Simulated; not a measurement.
Molecular dynamics of Cs$_{3}$GaF$_{6}$

Input file:

```yaml
crystal:
  lattice:
    - [9.4478, 0.0, 0.0]
    - [0.0, 9.4478, 0.0]
    - [0.0, 0.0, 9.4478]
  atoms:
    - { symbol: Cs, position: [0.72310738, 0.74153112, 0.77403143] }
    - { symbol: Cs, position: [0.25618788, 0.27298035, 0.24666887] }
    - { symbol: Cs, position: [0.00767186, -0.01095268, 0.00195976] }
    - { symbol: Ga, position: [0.49139541, 0.49905315, 0.51818633] }
    - { symbol: F, position: [0.69352709, 0.55152602, 0.49731829] }
    - { symbol: F, position: [0.46016734, 0.69978137, 0.50177243] }
    - { symbol: F, position: [0.29781852, 0.4832228, 0.53316465] }
    - { symbol: F, position: [0.52803223, 0.30917192, 0.53517013] }
    - { symbol: F, position: [0.49364988, 0.50689241, 0.72725221] }
    - { symbol: F, position: [0.5004492, 0.48229253, 0.31645863] }
    - { symbol: Cs, position: [0.27059459, 0.26205791, 0.75103478] }
    - { symbol: Cs, position: [0.74278647, 0.75259639, 0.26004196] }
    - { symbol: Cs, position: [0.52754883, 0.50763185, 0.00369005] }
    - { symbol: Ga, position: [-0.00384497, -0.02880495, 0.48471954] }
    - { symbol: F, position: [0.20674264, -0.05299506, 0.49693852] }
    - { symbol: F, position: [0.0020988, 0.17625454, 0.46196567] }
    - { symbol: F, position: [0.78827934, -0.01750222, 0.48179936] }
    - { symbol: F, position: [-0.02837223, 0.76418335, 0.5070937] }
    - { symbol: F, position: [-0.00109632, -0.00884582, 0.69301989] }
    - { symbol: F, position: [0.03399495, -0.04444091, 0.28272187] }
    - { symbol: Cs, position: [0.23269679, 0.72325233, 0.2737499] }
    - { symbol: Cs, position: [0.75433439, 0.21040928, 0.75695906] }
    - { symbol: Cs, position: [0.47930093, 0.01318702, 0.48851367] }
    - { symbol: Ga, position: [-0.00509111, 0.47743534, 0.01527832] }
    - { symbol: F, position: [0.19798525, 0.52305915, 0.04743927] }
    - { symbol: F, position: [-0.03644038, 0.6789462, 0.01631096] }
    - { symbol: F, position: [0.81021619, 0.42047033, -0.00936305] }
    - { symbol: F, position: [0.05435422, 0.27703258, 0.00960969] }
    - { symbol: F, position: [0.0004539, 0.47551069, 0.21971822] }
    - { symbol: F, position: [0.03734527, 0.49523242, 0.81227737] }
    - { symbol: Cs, position: [0.74181462, 0.28887451, 0.26990309] }
    - { symbol: Cs, position: [0.22040133, 0.77570175, 0.72435548] }
    - { symbol: Cs, position: [-0.02117167, 0.47579209, 0.51342317] }
    - { symbol: Ga, position: [0.51980266, 0.01471941, 0.01041638] }
    - { symbol: F, position: [0.72735229, -0.00523275, 0.02594076] }
    - { symbol: F, position: [0.51021075, 0.21617485, -0.00854633] }
    - { symbol: F, position: [0.33165076, 0.01254684, -0.04532108] }
    - { symbol: F, position: [0.51769617, 0.81592455, 0.03140046] }
    - { symbol: F, position: [0.51268126, 0.05981769, 0.209679] }
    - { symbol: F, position: [0.55082025, 0.0035956, 0.78376131] }
basis:
  ecutwfc: 420.0
kpoints:
  mp_grid: { grid: [1, 1, 1] }
hamiltonian:
  xc: pbe
scf:
  occupations: { method: fermi_dirac, width: 0.05 }
  lower_state_search: "off"
md:
  timestep: 2
  n_steps: 260
  ensemble: nvt_langevin
  temperature: 800.0
  initial_velocities: maxwell_boltzmann
  seed: 275570
  friction: 0.01
```

Launched with:

```bash
$ dft run input.yaml --threads 2 --pin off --max-ram 5120MiB --backend cpu --events-out ev --progress --plain --runs-dir out
```

It goes on from the last frame of an earlier run, with new velocities.

Output, in part (step lines):

```
md step     0: t =     0.00 fs  T =   780.0 K  F+E_penalty+E_count = -102624.28495442 eV  E_kin = 4.032912 eV  (8 SCF iters)
md step     1: t =     2.00 fs  T =   770.3 K  F+E_penalty+E_count = -102624.28120785 eV  E_kin = 3.982674 eV  (9 SCF iters)
md step     2: t =     4.00 fs  T =   776.9 K  F+E_penalty+E_count = -102624.24771745 eV  E_kin = 4.016840 eV  (9 SCF iters)
md step     3: t =     6.00 fs  T =   739.7 K  F+E_penalty+E_count = -102624.17985762 eV  E_kin = 3.824649 eV  (9 SCF iters)
md step     4: t =     8.00 fs  T =   720.8 K  F+E_penalty+E_count = -102624.07538512 eV  E_kin = 3.726963 eV  (9 SCF iters)
md step     5: t =    10.00 fs  T =   707.1 K  F+E_penalty+E_count = -102623.95173789 eV  E_kin = 3.655981 eV  (7 SCF iters)
md step     6: t =    12.00 fs  T =   749.2 K  F+E_penalty+E_count = -102623.82438950 eV  E_kin = 3.873794 eV  (7 SCF iters)
md step     7: t =    14.00 fs  T =   758.8 K  F+E_penalty+E_count = -102623.71120742 eV  E_kin = 3.923341 eV  (7 SCF iters)
[... lines left out ...]
```

The steps, from the saved trajectory:

```json
{"time (fs)": "0.0", "T (K)": "780", "potential energy less start (eV)": "0.000"}
{"time (fs)": "16.0", "T (K)": "678", "potential energy less start (eV)": "0.675"}
{"time (fs)": "32.0", "T (K)": "532", "potential energy less start (eV)": "1.238"}
{"time (fs)": "48.0", "T (K)": "593", "potential energy less start (eV)": "0.622"}
{"time (fs)": "64.0", "T (K)": "657", "potential energy less start (eV)": "0.766"}
{"time (fs)": "80.0", "T (K)": "617", "potential energy less start (eV)": "1.349"}
{"time (fs)": "96.0", "T (K)": "749", "potential energy less start (eV)": "1.248"}
{"time (fs)": "112.0", "T (K)": "675", "potential energy less start (eV)": "1.109"}
{"time (fs)": "128.0", "T (K)": "803", "potential energy less start (eV)": "0.789"}
{"time (fs)": "144.0", "T (K)": "671", "potential energy less start (eV)": "0.985"}
{"time (fs)": "160.0", "T (K)": "805", "potential energy less start (eV)": "0.632"}
{"time (fs)": "176.0", "T (K)": "708", "potential energy less start (eV)": "0.987"}
{"time (fs)": "192.0", "T (K)": "728", "potential energy less start (eV)": "1.179"}
{"time (fs)": "208.0", "T (K)": "842", "potential energy less start (eV)": "1.169"}
{"time (fs)": "224.0", "T (K)": "859", "potential energy less start (eV)": "1.416"}
{"time (fs)": "240.0", "T (K)": "649", "potential energy less start (eV)": "1.703"}
{"time (fs)": "256.0", "T (K)": "834", "potential energy less start (eV)": "1.557"}
{"time (fs)": "272.0", "T (K)": "756", "potential energy less start (eV)": "1.564"}
{"time (fs)": "288.0", "T (K)": "897", "potential energy less start (eV)": "0.990"}
{"time (fs)": "304.0", "T (K)": "853", "potential energy less start (eV)": "1.525"}
{"time (fs)": "320.0", "T (K)": "874", "potential energy less start (eV)": "1.113"}
{"time (fs)": "336.0", "T (K)": "765", "potential energy less start (eV)": "1.298"}
{"time (fs)": "352.0", "T (K)": "754", "potential energy less start (eV)": "1.159"}
{"time (fs)": "368.0", "T (K)": "845", "potential energy less start (eV)": "1.045"}
{"time (fs)": "384.0", "T (K)": "732", "potential energy less start (eV)": "1.861"}
{"time (fs)": "400.0", "T (K)": "830", "potential energy less start (eV)": "2.066"}
{"time (fs)": "416.0", "T (K)": "720", "potential energy less start (eV)": "2.508"}
{"time (fs)": "432.0", "T (K)": "866", "potential energy less start (eV)": "2.215"}
{"time (fs)": "448.0", "T (K)": "936", "potential energy less start (eV)": "2.229"}
{"time (fs)": "464.0", "T (K)": "919", "potential energy less start (eV)": "2.667"}
{"time (fs)": "480.0", "T (K)": "935", "potential energy less start (eV)": "2.120"}
{"time (fs)": "496.0", "T (K)": "912", "potential energy less start (eV)": "2.171"}
{"time (fs)": "512.0", "T (K)": "920", "potential energy less start (eV)": "2.277"}
```

All steps were run. A run of 0.52 ps of so small a system gives no equilibrium averages. Limits of this set-up: coarse k mesh.

Mean squared displacements from the first frame to the last, about the centre of mass: Cs 0.20 Å², Ga 0.23 Å², F 0.77 Å².

Last frame:

```xyz
40
Lattice="9.4478 0.0000 0.0000 0.0000 9.4478 0.0000 0.0000 0.0000 9.4478" Properties=species:S:1:pos:R:3
Cs 7.279 7.619 6.993
Cs 2.708 2.556 2.325
Cs 0.250 0.246 0.362
Ga 4.674 4.868 4.990
F 6.299 4.420 3.821
F 4.913 6.850 4.851
F 2.831 4.859 5.734
F 4.595 2.778 4.560
F 5.627 4.713 6.621
F 3.805 5.248 3.313
Cs 2.417 2.450 6.847
Cs 7.370 7.158 2.529
Cs 4.800 5.088 0.152
Ga -0.039 0.006 4.949
F 1.831 -0.166 4.972
F -0.047 1.784 4.541
F 7.623 0.116 4.686
F -0.301 7.529 5.093
F 0.051 0.441 6.837
F 0.028 -0.233 3.006
Cs 2.182 7.191 2.631
Cs 7.080 2.313 7.138
Cs 4.811 0.237 3.955
Ga -0.009 4.985 0.087
F 2.005 4.815 -0.319
F 0.025 6.798 0.325
F 7.422 5.330 0.210
F -0.301 3.065 0.384
F 0.432 4.898 2.023
F -0.283 4.728 7.601
Cs 7.419 2.293 2.418
Cs 1.900 7.254 7.243
Cs -0.264 4.619 4.717
Ga 4.640 -0.094 -0.538
F 6.595 0.045 -0.761
F 4.811 1.622 0.091
F 2.797 -0.087 -0.175
F 4.517 7.327 -1.103
F 4.887 -0.937 1.267
F 4.482 0.742 7.334
```

Time of the run: 23 min on 2 threads of Intel(R) Xeon(R) Platinum 8259CL CPU @ 2.50GHz (Skylake/Cascade Lake), on a shared host, peak memory 1 GiB.
